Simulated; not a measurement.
# MgI2: stress in a strained cell

MgI2 is deformed so: equal xx and yy strain of -1 %. What stress and forces result, by LAPW, PAW and all-electron datasets made for the crystal?

Computed with an electronic-structure code (DFT PBEsol, scalar-relativistic, unless a step's input says otherwise).

### 1 The starting structure

Symmetry: P-3m1, No. 164, trigonal system. Conventional cell: a = 4.154 Å, b = 4.154 Å, c = 6.862 Å, α = 90.00°, β = 90.00°, γ = 120.00°. Around Mg (site symmetry -3m) lie 6 I at 2.92 Å. Around I (site symmetry 3m) lie 3 Mg at 2.92 Å.

Coordinates:

```cif
data_structure
_symmetry_space_group_name_H-M 'P-3m1'
_symmetry_Int_Tables_number 164
_cell_length_a 4.1537
_cell_length_b 4.1537
_cell_length_c 6.8620
_cell_angle_alpha 90.000
_cell_angle_beta 90.000
_cell_angle_gamma 120.000
_cell_volume 102.53
loop_
_atom_site_label
_atom_site_type_symbol
_atom_site_symmetry_multiplicity
_atom_site_Wyckoff_symbol
_atom_site_fract_x
_atom_site_fract_y
_atom_site_fract_z
_atom_site_occupancy
Mg1 Mg 1 a 0.00000 0.00000 0.00000 1
I1 I 2 d 0.33333 0.66667 0.75763 1
```

The file gives the conventional cell by its symmetry; the runs use the cell typed in the input.

Atoms are numbered in the order of the input: Mg1, I2, I3.

### 2 After the deformation

Space group P-3m1 before, P-3m1 after.

### 3 Full-potential LAPW

File input.yaml:

```yaml
crystal:
  lattice:
    - [4.1121631202, 0.0, 0.0]
    - [-2.0560815601, 3.5612377266, 0.0]
    - [0.0, 0.0, 6.862]
  atoms:
    - { symbol: Mg, position: [0.0, 0.0, 0.0] }
    - { symbol: I, position: [0.3333333333, 0.6666666667, 0.75763] }
    - { symbol: I, position: [0.6666666667, 0.3333333333, 0.24237] }
kpoints:
  mp_grid: { grid: [7, 7, 4] }
  band_path:
    path:
      - [0.0, 0.0, 0.0]
      - [0.5, 0.0, 0.0]
      - [0.3333333333, 0.3333333333, 0.0]
      - [0.0, 0.0, 0.0]
      - [0.0, 0.0, 0.5]
      - [0.5, 0.0, 0.5]
      - [0.3333333333, 0.3333333333, 0.5]
      - [0.0, 0.0, 0.5]
      - [0.5, 0.0, 0.5]
    npoints: 5
scf:
  occupations: { method: fermi_dirac, width: 0.03 }
hamiltonian:
  xc: pbesol
  pseudopotentials: { kind: all_electron, lapw: { basis_error: 0.001 } }
output:
  forces: true
  stress: true
  eigenvalues: true
```

Command:

```
> dft run input.yaml --threads 1 --pin off --max-ram 4096MiB --backend cpu --events-out ev --progress --plain --runs-dir out
```

The log of the run:

```text
LAPW: plane waves up to 6.814 Å⁻¹, error target 1.0e-3 eV per atom; small_component_spin mean_spin; Mg in spheres of 1.336 Å, 10 of its electrons in bands, Dirac shells []; I in spheres of 1.563 Å, 25 of its electrons in bands, Dirac shells []
Engine: dft
Pseudopotentials: kind: all_electron
Pseudopotential: Mg, LAPW, valence charge 10, Koelling and Harmon's equation, gaussian nucleus
Pseudopotential: I, LAPW, valence charge 25, Koelling and Harmon's equation, gaussian nucleus
Functional definition: PBEsol
  exchange = pbesol_x
  correlation = pbesol_c
Crystal: 3 atoms, lattice volume = 100.490 Å³
Basis set: ecut = 176.91206166983494 eV, 549 PW (Γ), exchange–correlation at level 2
Bands: 36, of which v1, the nominal top of the filled ones, is band 30 counted from 1 (29 counted from 0)
Symmetry: 12 space group operations
Space group: P-3m1 (ITA 164), of the structure as read, at distance tolerance 4.6e-5 Å
k-points: 28 of 196
Non-local potential: Mg, projectors of the file, none
Non-local potential: I, projectors of the file, none
Initial density: superposition of atomic densities (chi_scale 0.1, normalization cell, long waves kept (reshape's long-wave potential 0.23 eV rms))
Initial wavefunctions: plane waves of lowest kinetic energy (no species holds an atomic orbital)
Functional: x = pbesol(κ = 0.804, μ = 0.12345679012345678), c = pbesol(β = 0.046)
iter 1 solved again at ethr=5.96e-4 eV; its pass at ethr=1.00e-1 eV (dr2=3.58e-1 eV) is discarded
SCF iter   1: F=—  HF=-392565.544135 eV  |F-HF|=—  |Δ(HF+E_count)|=         —  Δρ=1.40e-2  dr2=3.56e-1  ethr=5.96e-4  ⟨swp⟩=2.6  Hψ=6544  notcnv=0
preconditioner: auto → Resta (q_TF=auto, 2.504 Å⁻¹)  ε∞=2.9  [insulator: Δε(μ)=3.866 eV  Ē_g=10.786 eV  σ=0.030 eV  W_gap=1.00  n_scr=22 (ndim 8)  ℏωp=14.8 eV  f_vac=0.139  D(μ)=0.00/eV (n_scr^D=0)  ε∞_Penn≈2.9]
SCF iter   2: F=—  HF=-392565.441044 eV  |F-HF|=—  |Δ(HF+E_count)|=   1.03e-1  Δρ=7.86e-3  dr2=1.05e-1  ethr=5.94e-4  ⟨swp⟩=2.0  Hψ=3080  notcnv=0
SCF iter   3: F=—  HF=-392565.422085 eV  |F-HF|=—  |Δ(HF+E_count)|=   1.90e-2  Δρ=2.38e-3  dr2=1.08e-2  ethr=1.75e-4  ⟨swp⟩=2.0  Hψ=3080  notcnv=0
iter 4 solved again at ethr=4.78e-7 eV; its pass at ethr=1.79e-5 eV (dr2=2.87e-4 eV) is discarded
SCF iter   4: F=—  HF=-392565.421926 eV  |F-HF|=—  |Δ(HF+E_count)|=         —  Δρ=4.11e-4  dr2=2.88e-4  ethr=4.78e-7  ⟨swp⟩=2.0  Hψ=4989  notcnv=0
the basis was enlarged: its passes take 2.6 MiB over the memory plan, 1 of 1 planned eigensolver slots
SCF iter   5: F=—  HF=-392565.421732 eV  |F-HF|=—  |Δ(HF+E_count)|=   1.94e-4  Δρ=1.21e-4  dr2=2.36e-5  ethr=4.78e-7  ⟨swp⟩=2.8  Hψ=2951  notcnv=0
SCF iter   6: F=—  HF=-392565.421733 eV  |F-HF|=—  |Δ(HF+E_count)|=   8.64e-7  Δρ=3.95e-5  dr2=3.03e-6  ethr=3.93e-8  ⟨swp⟩=2.8  Hψ=2937  notcnv=0
SCF iter   7: F=—  HF=-392565.421735 eV  |F-HF|=—  |Δ(HF+E_count)|=   1.93e-6  Δρ=2.44e-5  dr2=8.93e-7  ethr=5.05e-9  ⟨swp⟩=3.0  Hψ=2979  notcnv=0
SCF iter   8: F=-392565.421736 eV  HF=-392565.421736 eV  |F-HF|=5.82e-9  |Δ(HF+E_count)|=   1.57e-6  Δρ=4.55e-6  dr2=8.80e-8  ethr=1.49e-9  ⟨swp⟩=3.0  Hψ=3062  notcnv=0
SCF 1 converged in 8 iterations: F = -392565.421736 eV  dr2 = 8.80e-8
NSCF: frozen V_eff on 41 k-points
SCF converged after 8 iterations
Free energy (F): -392565.421736 eV
Harris-Foulkes:  -392565.421736 eV  (|F-HF|=5.82e-9)
Internal energy: -392565.421736 eV  (E = F + TS)
E sigma→0 (E₀):  -392565.421736 eV
Fermi energy:    8.023981 eV
--- Per-component energies (eV) ---
  E_band       = -3105.197057
  E_kinetic    = 415134.499706
  E_xc         = -10154.305603
  E_electrostatic = -797545.615839  (all electrons and nuclei)
  E_smearing   = -0.000000  (= −TS)
  E_closure    = 0.000000  (closes the sum)
  E_atoms      = -392557.034791  (free atoms, spherical and without spin; not in F)
  Σ components = -392565.421736   (vs F -392565.421736, Δ=0.00e0)
  Basis errors (estimates in eV, not in F): energy 4.5e-4 per atom: plane waves 4.2e-4 (2.3e-4 summed), levels above the bands 2.9e-92, relativity 1.0e-8, radial functions 3.1e-5, core shells 8.8e-11; eigenvalues (radial functions only) 9.2e-7; not estimated: angular momenta, meshes, grids; target (lapw.basis_error) 1.0e-3; muffin-tin radii Mg 1.336 Å, I 1.563 Å
--- Forces (eV/Å), atoms counted from 1 ---
  atom   1  Mg    -0.00000000     0.00000000     0.00000000
  atom   2  I     -0.00000000     0.00000000    -0.03668027
  atom   3  I      0.00000000    -0.00000000     0.03668027
  max |Σ_I F_I| component: 1.16e-18 eV/Å
--- Stress (GPa, compression-positive) ---
        0.423016      -0.000000       0.000000
        0.000000       0.423016       0.000000
        0.000000       0.000000       0.491904
  P = ⅓ Tr σ = 0.4460 GPa (4.460 kbar)
--- Band table (eV; the first three rows and the last of 28) ---
  k-point 0: bands = ["-167.3624", "-167.3624", "-114.4320", "-114.4320", "-114.4320", "-114.4320", "-114.4209", "-114.4209", "-68.5244", "-37.3561", "-37.3561", "-37.3558", "-37.3558", "-37.3466", "-37.3466", "-37.3461", "-37.3461", "-37.3415", "-37.3412", "-35.4695", "-35.4695", "-35.4686", "-5.9259", "-5.1871", "2.6031", "5.8464", "5.8464", "6.2402", "6.2402", "6.2587", "9.9836", "10.9855", "13.0138", "13.0138", "13.6423", "14.4360"]
  k-point 1: bands = ["-167.3624", "-167.3624", "-114.4320", "-114.4320", "-114.4320", "-114.4320", "-114.4209", "-114.4209", "-68.5244", "-37.3561", "-37.3561", "-37.3558", "-37.3558", "-37.3466", "-37.3466", "-37.3461", "-37.3461", "-37.3415", "-37.3413", "-35.4695", "-35.4695", "-35.4686", "-5.8609", "-5.2769", "2.9352", "5.5621", "5.8876", "5.8876", "6.1970", "6.1970", "10.5245", "11.0413", "12.9158", "12.9158", "13.8479", "14.2527"]
  k-point 2: bands = ["-167.3624", "-167.3624", "-114.4320", "-114.4320", "-114.4320", "-114.4320", "-114.4209", "-114.4209", "-68.5244", "-37.3562", "-37.3562", "-37.3557", "-37.3557", "-37.3465", "-37.3465", "-37.3462", "-37.3462", "-37.3414", "-37.3413", "-35.4695", "-35.4695", "-35.4686", "-5.7683", "-5.3939", "3.4763", "4.7431", "5.9461", "5.9461", "6.1364", "6.1364", "10.9888", "11.0781", "12.8333", "12.8333", "14.0974", "14.0974"]
  k-point 27: bands = ["-167.3624", "-167.3624", "-114.4320", "-114.4320", "-114.4320", "-114.4320", "-114.4209", "-114.4209", "-68.5244", "-37.3556", "-37.3554", "-37.3552", "-37.3551", "-37.3467", "-37.3467", "-37.3465", "-37.3463", "-37.3408", "-37.3408", "-35.4707", "-35.4703", "-35.4680", "-5.0377", "-4.9708", "2.8889", "3.3183", "3.6823", "4.1972", "5.6071", "5.7162", "11.0219", "11.8221", "12.2488", "13.7118", "14.1950", "14.3471"]
```

Wall time 18 s (1 thread of Arm Neoverse V1, shared host); peak memory 0.32 GiB.


### 4 PAW on the default files

File input.yaml:

```yaml
crystal:
  lattice:
    - [4.1121631202, 0.0, 0.0]
    - [-2.0560815601, 3.5612377266, 0.0]
    - [0.0, 0.0, 6.862]
  atoms:
    - { symbol: Mg, position: [0.0, 0.0, 0.0] }
    - { symbol: I, position: [0.3333333333, 0.6666666667, 0.75763] }
    - { symbol: I, position: [0.6666666667, 0.3333333333, 0.24237] }
kpoints:
  mp_grid: { grid: [7, 7, 4] }
scf:
  occupations: { method: fermi_dirac, width: 0.03 }
hamiltonian:
  xc: pbesol
  pseudopotentials: { kind: paw }
output:
  forces: true
  stress: true
  eigenvalues: true
  efg: { contact_densities: true }
```

Command:

```
> dft run input.yaml --threads 1 --pin off --max-ram 4096MiB --backend cpu --events-out ev --progress --plain --runs-dir out
```

The log of the run:

```text
I: output.efg is read without spin–orbit coupling, which moves field gradients at and beside such atoms by some per cent and up to a factor of two; PAW files take it under magnetization.noncollinear and magnetization.spin_orbit
Engine: dft
Pseudopotentials: kind: paw
Pseudopotential: Mg, paw, valence charge 10, recommended cutoff 420 eV (normal)
Pseudopotential: I, paw, valence charge 17, recommended cutoff 420 eV (normal)
Functional definition: PBEsol
  exchange = pbesol_x
  correlation = pbesol_c
Crystal: 3 atoms, lattice volume = 100.490 Å³
Basis set: ecut = 420 eV, 1967 PW (Γ), exchange–correlation on 60×60×96 points (8 copies of the dense FFT grid, shifted against one another)
Bands: 27, of which v1, the nominal top of the filled ones, is band 22 counted from 1 (21 counted from 0)
Symmetry: 12 space group operations
Space group: P-3m1 (ITA 164), of the structure as read, at distance tolerance 4.6e-5 Å
k-points: 28 of 196
Non-local potential: Mg, projectors of the file, l = 0: 3, l = 1: 2, l = 2: 1
Non-local potential: I, projectors of the file, l = 0: 2, l = 1: 2, l = 2: 2, l = 3: 2
PAW form: soft (Blöchl's): semilocal exchange-correlation on the pseudo side does not see the compensation charge
PAW frozen core: Mg, regenerated for the run's functional, and the local potential with it (the file was generated under x = pbe(κ = 0.804, μ = 0.2195149727645171), c = pbe(β = 0.06672455060314922))
PAW frozen core: I, regenerated for the run's functional, and the local potential with it (the file was generated under x = pbe(κ = 0.804, μ = 0.2195149727645171), c = pbe(β = 0.06672455060314922))
PAW one-centre angular grid: Mg, 110 points (default); XC on 64 Gauss nodes
PAW one-centre angular grid: I, 590 points (default); XC on 64 Gauss nodes
Initial density: superposition of atomic densities (neutral atoms: chi_scale 0, normalization atom), corrected by the library's trained network
Initial wavefunctions: pseudopotential atomic-orbital guess
Functional: x = pbesol(κ = 0.804, μ = 0.12345679012345678), c = pbesol(β = 0.046)
SCF iter   1: F=—  HF=-16779.826673 eV  |F-HF|=—  |Δ(HF+E_count)|=         —  Δρ=1.97e-3  dr2=2.78e-3  ethr=1.77e-3  ⟨swp⟩=8.0  Hψ=3804  notcnv=0
preconditioner: auto → Resta (q_TF=auto, 2.377 Å⁻¹)  ε∞=3.1  [insulator: Δε(μ)=3.526 eV  Ē_g=10.222 eV  σ=0.030 eV  W_gap=1.00  n_scr=22 (ndim 8)  ℏωp=14.8 eV  f_vac=0.089  D(μ)=0.00/eV (n_scr^D=0)  ε∞_Penn≈3.1]
SCF iter   2: F=—  HF=-16779.824768 eV  |F-HF|=—  |Δ(HF+E_count)|=   1.91e-3  Δρ=1.18e-3  dr2=1.43e-3  ethr=6.31e-6  ⟨swp⟩=2.0  Hψ=1354  notcnv=0  defer=13
SCF iter   3: F=—  HF=-16779.825072 eV  |F-HF|=—  |Δ(HF+E_count)|=   3.04e-4  Δρ=6.66e-4  dr2=7.98e-4  ethr=3.25e-6  ⟨swp⟩=2.2  Hψ=1461  notcnv=0
automatic band count: iteration 3 solves 26 bands in place of 27: the levels show a gap, and the empty bands left out lie too high to hold charge; the band table lists the bands solved (type scf.n_extra_bands for more)
SCF iter   4: F=—  HF=-16779.824686 eV  |F-HF|=—  |Δ(HF+E_count)|=   3.86e-4  Δρ=2.66e-4  dr2=1.14e-4  ethr=1.81e-6  ⟨swp⟩=3.0  Hψ=1316  notcnv=0
SCF iter   5: F=—  HF=-16779.824630 eV  |F-HF|=—  |Δ(HF+E_count)|=   5.64e-5  Δρ=2.95e-5  dr2=1.16e-6  ethr=2.58e-7  ⟨swp⟩=2.0  Hψ=1316  notcnv=0
SCF iter   6: F=—  HF=-16779.824622 eV  |F-HF|=—  |Δ(HF+E_count)|=   7.10e-6  Δρ=7.99e-6  dr2=6.68e-8  ethr=2.27e-10  ⟨swp⟩=5.9  Hψ=4057  notcnv=0
SCF iter   7: F=-16779.824623 eV  HF=-16779.824623 eV  |F-HF|=3.01e-9  |Δ(HF+E_count)|=   1.27e-7  Δρ=2.06e-6  dr2=1.02e-8  ethr=1.52e-10  ⟨swp⟩=3.0  Hψ=2943  notcnv=0
SCF 1 converged in 7 iterations: F = -16779.824623 eV  dr2 = 1.02e-8
SCF converged after 7 iterations
Free energy (F): -16779.824623 eV
Harris-Foulkes:  -16779.824623 eV  (|F-HF|=3.01e-9)
Internal energy: -16779.824623 eV  (E = F + TS)
E sigma→0 (E₀):  -16779.824623 eV
Fermi energy:    6.791630 eV
--- Per-component energies (eV) ---
  E_band       = -1116.588473
  E_kinetic    = 455.133635
  E_local      = -5791.259838  (includes V_loc(G=0)·N_el)
  E_nonlocal   = -81.044478
  E_hartree    = 2729.017830
  E_xc         = -283.232037
  E_vxc        = -294.374782  (∫ρ·V_xc dr)
  E_paw        = -9755.579598  (= ΣΔE_a)
  E_vpaw       = -863.082753  (= ΣTr[D̂ρ^β])
  E_aug_tail   = 0.000007  (compensation charges beyond the density's cutoff)
  E_ewald      = -4053.743291
  E_core_change = 0.883146  (= ΣΔE_core)
  E_smearing   = -0.000000  (= −TS)
  E_closure    = 0.000000  (closes the sum)
  Σ components = -16779.824623   (vs F -16779.824623, Δ=0.00e0)
--- Forces (eV/Å), atoms counted from 1 ---
  atom   1  Mg     0.00000000    -0.00000000     0.00000000
  atom   2  I      0.00000000    -0.00000000    -0.03803334
  atom   3  I      0.00000000     0.00000000     0.03803334
  max |Σ_I F_I| component: 6.94e-18 eV/Å
--- Stress (GPa, compression-positive) ---
        0.425281       0.000000       0.000000
       -0.000000       0.425281       0.000000
        0.000000       0.000000       0.493876
  P = ⅓ Tr σ = 0.4481 GPa (4.481 kbar)
--- PAW observables at the nuclei: V_zz in 10²¹ V/m², potentials from the cell's mean, atoms counted from 1 ---
  atom   1  Mg V_zz =    -0.017596   η = 0.0000   by run symmetry: allowed
            electrostatic potential = -1099.871734 V   contact ρ = 7762.460322 e/Å³
  atom   2  I  V_zz =    -4.103802   η = 0.0000   by run symmetry: allowed
            electrostatic potential = -8886.783518 V   contact ρ = 1601678.347654 e/Å³
  atom   3  I  V_zz =    -4.103802   η = 0.0000   by run symmetry: allowed
            electrostatic potential = -8886.783518 V   contact ρ = 1601678.347654 e/Å³
--- Band table (eV; the first three rows and the last of 28) ---
  k-point 0: bands = ["-69.7294", "-38.5904", "-38.5904", "-38.5901", "-38.5901", "-38.5800", "-38.5800", "-38.5794", "-38.5794", "-38.5746", "-38.5743", "-36.6696", "-36.6696", "-36.6687", "-7.1559", "-6.4166", "1.3720", "4.6147", "4.6147", "5.0081", "5.0081", "5.0271", "8.7515", "9.7551", "11.7853", "11.7853"]
  k-point 1: bands = ["-69.7294", "-38.5904", "-38.5904", "-38.5900", "-38.5900", "-38.5799", "-38.5799", "-38.5795", "-38.5795", "-38.5746", "-38.5743", "-36.6696", "-36.6696", "-36.6687", "-7.0909", "-6.5065", "1.7041", "4.3306", "4.6559", "4.6559", "4.9649", "4.9649", "9.2922", "9.8109", "11.6873", "11.6873"]
  k-point 2: bands = ["-69.7294", "-38.5904", "-38.5904", "-38.5900", "-38.5900", "-38.5798", "-38.5798", "-38.5795", "-38.5795", "-38.5745", "-38.5744", "-36.6696", "-36.6696", "-36.6687", "-6.9983", "-6.6234", "2.2453", "3.5116", "4.7145", "4.7145", "4.9043", "4.9043", "9.7561", "9.8481", "11.6048", "11.6048"]
  k-point 27: bands = ["-69.7294", "-38.5899", "-38.5897", "-38.5895", "-38.5894", "-38.5801", "-38.5800", "-38.5799", "-38.5796", "-38.5739", "-38.5738", "-36.6708", "-36.6704", "-36.6681", "-6.2672", "-6.2003", "1.6574", "2.0868", "2.4507", "2.9656", "4.3756", "4.4848", "9.7879", "10.5919", "11.0182", "12.4828"]
```

It took 5.6 s on 1 thread of Arm Neoverse V1, shared host; peak memory 0.41 GiB.

Read from it: pressure 0.45 GPa; gap on the k mesh 3.54 eV; largest force 0.038 eV/Å; Vzz Mg1 -0.02 (η = 0.00), I2 -4.10 (η = 0.00) (10²¹ V/m²).

(Part 1 of 2 ends here.)
